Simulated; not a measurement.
# Ta4O: tests of the settings

Aim, for Ta4O: test the length of the Broyden history, then test the mixing preconditioner.

Computed with an electronic-structure code (DFT PBEsol, scalar-relativistic, plane waves, PAW, unless a step's input says otherwise).

### 1 The starting structure

Symmetry: P4/mmm, No. 123, tetragonal system. The conventional cell has a = 3.257 Å, b = 3.257 Å, c = 7.409 Å, α = 90.00°, β = 90.00°, γ = 90.00°. Ta (site symmetry 4/mmm) is surrounded by 4 O at 2.30 Å. Ta (site symmetry 4mm) has 1 O at 2.10 Å as nearest neighbours. Ta (site symmetry 4/mmm) has 8 Ta at 2.81 Å as nearest neighbours. O (site symmetry 4/mmm) has 6 Ta at 2.10 to 2.30 Å as nearest neighbours.

Coordinates:

```cif
data_structure
_symmetry_space_group_name_H-M 'P 1'
_symmetry_Int_Tables_number 1
_cell_length_a 3.2575
_cell_length_b 3.2575
_cell_length_c 7.4093
_cell_angle_alpha 90.000
_cell_angle_beta 90.000
_cell_angle_gamma 90.000
_cell_volume 78.62
loop_
_atom_site_label
_atom_site_type_symbol
_atom_site_fract_x
_atom_site_fract_y
_atom_site_fract_z
_atom_site_occupancy
Ta1 Ta 0.00000 0.00000 0.50000 1
Ta2 Ta 0.50000 0.50000 0.78316 1
Ta3 Ta 0.50000 0.50000 0.21684 1
Ta4 Ta 0.00000 0.00000 0.00000 1
O1 O 0.50000 0.50000 0.50000 1
```

The structure comes from the Materials Project (structure only); it is used as listed.

### 2 The base input

input.yaml reads:

```yaml
crystal:
  lattice:
    - [3.257497, 0.0, 0.0]
    - [0.0, 3.257497, 0.0]
    - [0.0, 0.0, 7.409341]
  atoms:
    - { symbol: Ta, position: [0.0, 0.0, 0.5] }
    - { symbol: Ta, position: [0.5, 0.5, 0.783158] }
    - { symbol: Ta, position: [0.5, 0.5, 0.216842] }
    - { symbol: Ta, position: [0.0, 0.0, 0.0] }
    - { symbol: O, position: [0.5, 0.5, 0.5] }
basis:
  ecutwfc: 420
kpoints:
  mp_grid: { grid: [12, 12, 6] }
hamiltonian:
  xc: pbesol
scf:
  occupations: { method: gaussian, width: 0.1 }
output:
  forces: true
  stress: true
  eigenvalues: true
  populations: true
  write_density: true
  write_potential: true
  elf: true
  volumetric_format: npy
```


### 3 Length of the Broyden history set to 2

Changes to input.yaml since step 2:

```diff
@@ -19,2 +19,6 @@
   occupations: { method: gaussian, width: 0.1 }
+  mixing: { ndim: 2, algorithm: broyden }
+  max_iter: 120
+  lower_state_search: "off"
+  initial_density: { chi_scale: 0, normalization: atom }
 output:
@@ -23,6 +27 @@
   eigenvalues: true
-  populations: true
-  write_density: true
-  write_potential: true
-  elf: true
-  volumetric_format: npy
```

Started as:

```sh
$ dft run input.yaml --threads 1 --pin off --max-ram 2560MiB --backend cpu --events-out ev --progress --plain --runs-dir out
```

Standard output, shortened:

```text
Warning: RAYON_NUM_THREADS=1 ignored (pool sized by the plan → 1); use --threads N
[...]
Pseudopotentials: kind: paw
Pseudopotential: Ta, paw, valence charge 13, recommended cutoff 420 eV (normal), Ta.paw
Pseudopotential: O, paw, valence charge 6, recommended cutoff 420 eV (normal), O.paw
Functional definition: PBEsol
[...]
Crystal: 5 atoms, lattice volume = 78.623 Å³
Basis set: ecut = 420 eV, 1569 PW (Γ), exchange–correlation on 48×48×100 points (8 copies of the dense FFT grid, shifted against one another)
Bands: 35, of which v1, the nominal top of the filled ones, is band 29 counted from 1 (28 counted from 0)
Symmetry: 16 space group operations
Space group: P4/mmm (ITA 123), of the structure as read, at distance tolerance 4.3e-5 Å
k-points: 112 of 864
[...]
SCF iter   1: F=—  HF=-39790.013596 eV  |F-HF|=—  |Δ(HF+E_count)|=         —  Δρ=7.98e-2  dr2=2.12e1  ethr=3.10e-3  ⟨swp⟩=4.5  Hψ=15275  notcnv=0
[...]
SCF iter  11: F=-39787.380861 eV  HF=-39787.380861 eV  |F-HF|=1.39e-8  |Δ(HF+E_count)|=   1.31e-9  Δρ=5.02e-6  dr2=2.14e-8  ethr=1.72e-10  ⟨swp⟩=4.1  Hψ=12366  notcnv=0
[...]
SCF converged after 11 iterations
Stability not checked: this state was not tested for a lower state beside it, because the mixer in use, unlike msr1, does not test its closes by its own steps (another_mixer; see scf.mixing.algorithm and scf.lower_state_search)
Free energy (F): -39787.380861 eV
[...]
E sigma→0 (E₀):  -39787.376402 eV
Entropy (-TS):   -0.008918 eV (-1.784 meV/atom)
Fermi energy:    18.587586 eV
[...]
--- Forces (eV/Å), atoms counted from 1 ---
  atom   1  Ta    -0.00000000     0.00000000     0.00000000
  atom   2  Ta     0.00000000     0.00000000    -0.09418356
  atom   3  Ta     0.00000000     0.00000000     0.09418356
  atom   4  Ta     0.00000000     0.00000000     0.00000000
  atom   5  O      0.00000000    -0.00000000     0.00000000
[...]
--- Stress (GPa, compression-positive) ---
       -7.944856       0.000000       0.000000
        0.000000      -7.944856       0.000000
        0.000000       0.000000      -8.600988
  P = ⅓ Tr σ = -8.1636 GPa (-81.636 kbar)
--- Band table (eV; the first three rows and the last of 112) ---
[...]
```

It took 22 s on 1 thread of Arm Neoverse V1, shared host; peak memory 0.45 GiB.

This run gives -7957.4753 eV/atom at zero smearing, pressure -8.16 GPa, largest force 0.094 eV/Å and no gap on the mesh.

### 4 Length of the Broyden history set to 5

Changes to input.yaml since step 3:

```diff
@@ -19,3 +19,3 @@
   occupations: { method: gaussian, width: 0.1 }
-  mixing: { ndim: 2, algorithm: broyden }
+  mixing: { ndim: 5, algorithm: broyden }
   max_iter: 120
```

Started as:

```sh
$ dft run input.yaml --threads 1 --pin off --max-ram 2560MiB --backend cpu --events-out ev --progress --plain --runs-dir out
```

Standard output, shortened:

```text
Warning: RAYON_NUM_THREADS=1 ignored (pool sized by the plan → 1); use --threads N
[...]
[... 4 set-up lines as earlier in the session ...]
[...]
Crystal: 5 atoms, lattice volume = 78.623 Å³
Basis set: ecut = 420 eV, 1569 PW (Γ), exchange–correlation on 48×48×100 points (8 copies of the dense FFT grid, shifted against one another)
Bands: 35, of which v1, the nominal top of the filled ones, is band 29 counted from 1 (28 counted from 0)
[... 2 set-up lines as earlier in the session ...]
k-points: 112 of 864
[...]
SCF iter   1: F=—  HF=-39790.013596 eV  |F-HF|=—  |Δ(HF+E_count)|=         —  Δρ=7.98e-2  dr2=2.12e1  ethr=3.10e-3  ⟨swp⟩=4.5  Hψ=15275  notcnv=0
[...]
SCF converged after 10 iterations
Stability not checked: this state was not tested for a lower state beside it, because the mixer in use, unlike msr1, does not test its closes by its own steps (another_mixer; see scf.mixing.algorithm and scf.lower_state_search)
Free energy (F): -39787.380861 eV
[...]
E sigma→0 (E₀):  -39787.376402 eV
Entropy (-TS):   -0.008919 eV (-1.784 meV/atom)
Fermi energy:    18.587586 eV
[...]
--- Forces (eV/Å), atoms counted from 1 ---
  atom   1  Ta    -0.00000000     0.00000000     0.00000000
  atom   2  Ta     0.00000000     0.00000000    -0.09427596
  atom   3  Ta     0.00000000     0.00000000     0.09427596
  atom   4  Ta     0.00000000     0.00000000     0.00000000
  atom   5  O      0.00000000     0.00000000     0.00000000
[...]
--- Stress (GPa, compression-positive) ---
       -7.944549       0.000000       0.000000
        0.000000      -7.944549       0.000000
        0.000000       0.000000      -8.600901
  P = ⅓ Tr σ = -8.1633 GPa (-81.633 kbar)
--- Band table (eV; the first three rows and the last of 112) ---
[...]
```

It took 21 s on 1 thread of Arm Neoverse V1, shared host; peak memory 0.45 GiB.

Read-out: -7957.4753 eV/atom at zero smearing, pressure -8.16 GPa, largest force 0.094 eV/Å and no gap on the mesh.

### 5 Length of the Broyden history set to 8

Changes to input.yaml since step 4:

```diff
@@ -19,3 +19,3 @@
   occupations: { method: gaussian, width: 0.1 }
-  mixing: { ndim: 5, algorithm: broyden }
+  mixing: { ndim: 8, algorithm: broyden }
   max_iter: 120
```

Started as:

```sh
$ dft run input.yaml --threads 1 --pin off --max-ram 2560MiB --backend cpu --events-out ev --progress --plain --runs-dir out
```

Standard output, shortened:

```text
Warning: RAYON_NUM_THREADS=1 ignored (pool sized by the plan → 1); use --threads N
[...]
[... 4 set-up lines as earlier in the session ...]
[...]
Crystal: 5 atoms, lattice volume = 78.623 Å³
Basis set: ecut = 420 eV, 1569 PW (Γ), exchange–correlation on 48×48×100 points (8 copies of the dense FFT grid, shifted against one another)
Bands: 35, of which v1, the nominal top of the filled ones, is band 29 counted from 1 (28 counted from 0)
[... 2 set-up lines as earlier in the session ...]
k-points: 112 of 864
[...]
SCF iter   1: F=—  HF=-39790.013596 eV  |F-HF|=—  |Δ(HF+E_count)|=         —  Δρ=7.98e-2  dr2=2.12e1  ethr=3.10e-3  ⟨swp⟩=4.5  Hψ=15275  notcnv=0
[...]
SCF converged after 11 iterations
Stability not checked: this state was not tested for a lower state beside it, because the mixer in use, unlike msr1, does not test its closes by its own steps (another_mixer; see scf.mixing.algorithm and scf.lower_state_search)
Free energy (F): -39787.380861 eV
[...]
E sigma→0 (E₀):  -39787.376402 eV
Entropy (-TS):   -0.008918 eV (-1.784 meV/atom)
Fermi energy:    18.587593 eV
[...]
--- Forces (eV/Å), atoms counted from 1 ---
  atom   1  Ta     0.00000000     0.00000000     0.00000000
  atom   2  Ta     0.00000000     0.00000000    -0.09421414
  atom   3  Ta     0.00000000     0.00000000     0.09421414
  atom   4  Ta    -0.00000000     0.00000000     0.00000000
  atom   5  O      0.00000000    -0.00000000     0.00000000
[...]
--- Stress (GPa, compression-positive) ---
       -7.944801       0.000000       0.000000
        0.000000      -7.944801       0.000000
        0.000000       0.000000      -8.600391
  P = ⅓ Tr σ = -8.1633 GPa (-81.633 kbar)
--- Band table (eV; the first three rows and the last of 112) ---
[...]
```

It took 21 s on 1 thread of Arm Neoverse V1, shared host; peak memory 0.45 GiB.

Read-out: -7957.4753 eV/atom at zero smearing, pressure -8.16 GPa, largest force 0.094 eV/Å and no gap on the mesh.

### 6 Length of the Broyden history: 16

Changes to input.yaml since step 5:

```diff
@@ -19,3 +19,3 @@
   occupations: { method: gaussian, width: 0.1 }
-  mixing: { ndim: 8, algorithm: broyden }
+  mixing: { ndim: 16, algorithm: broyden }
   max_iter: 120
```

Started as:

```sh
$ dft run input.yaml --threads 1 --pin off --max-ram 2560MiB --backend cpu --events-out ev --progress --plain --runs-dir out
```

Standard output, shortened:

```text
Warning: RAYON_NUM_THREADS=1 ignored (pool sized by the plan → 1); use --threads N
[...]
[... 4 set-up lines as earlier in the session ...]
[...]
Crystal: 5 atoms, lattice volume = 78.623 Å³
Basis set: ecut = 420 eV, 1569 PW (Γ), exchange–correlation on 48×48×100 points (8 copies of the dense FFT grid, shifted against one another)
Bands: 35, of which v1, the nominal top of the filled ones, is band 29 counted from 1 (28 counted from 0)
[... 2 set-up lines as earlier in the session ...]
k-points: 112 of 864
[...]
SCF iter   1: F=—  HF=-39790.013596 eV  |F-HF|=—  |Δ(HF+E_count)|=         —  Δρ=7.98e-2  dr2=2.12e1  ethr=3.10e-3  ⟨swp⟩=4.5  Hψ=15275  notcnv=0
[...]
SCF converged after 11 iterations
Stability not checked: this state was not tested for a lower state beside it, because the mixer in use, unlike msr1, does not test its closes by its own steps (another_mixer; see scf.mixing.algorithm and scf.lower_state_search)
Free energy (F): -39787.380861 eV
[...]
E sigma→0 (E₀):  -39787.376402 eV
Entropy (-TS):   -0.008918 eV (-1.784 meV/atom)
Fermi energy:    18.587598 eV
[...]
--- Forces (eV/Å), atoms counted from 1 ---
  atom   1  Ta     0.00000000     0.00000000     0.00000000
  atom   2  Ta     0.00000000     0.00000000    -0.09418205
  atom   3  Ta     0.00000000     0.00000000     0.09418205
  atom   4  Ta    -0.00000000    -0.00000000     0.00000000
  atom   5  O      0.00000000     0.00000000     0.00000000
[...]
--- Stress (GPa, compression-positive) ---
       -7.944763       0.000000       0.000000
        0.000000      -7.944763       0.000000
        0.000000       0.000000      -8.600563
  P = ⅓ Tr σ = -8.1634 GPa (-81.634 kbar)
--- Band table (eV; the first three rows and the last of 112) ---
[...]
```

Wall time 21 s (1 thread of Arm Neoverse V1, shared host); peak memory 0.45 GiB.

Result: -7957.4753 eV/atom at zero smearing, pressure -8.16 GPa, largest force 0.094 eV/Å and no gap on the mesh.

(Part 1 of 2 ends here.)
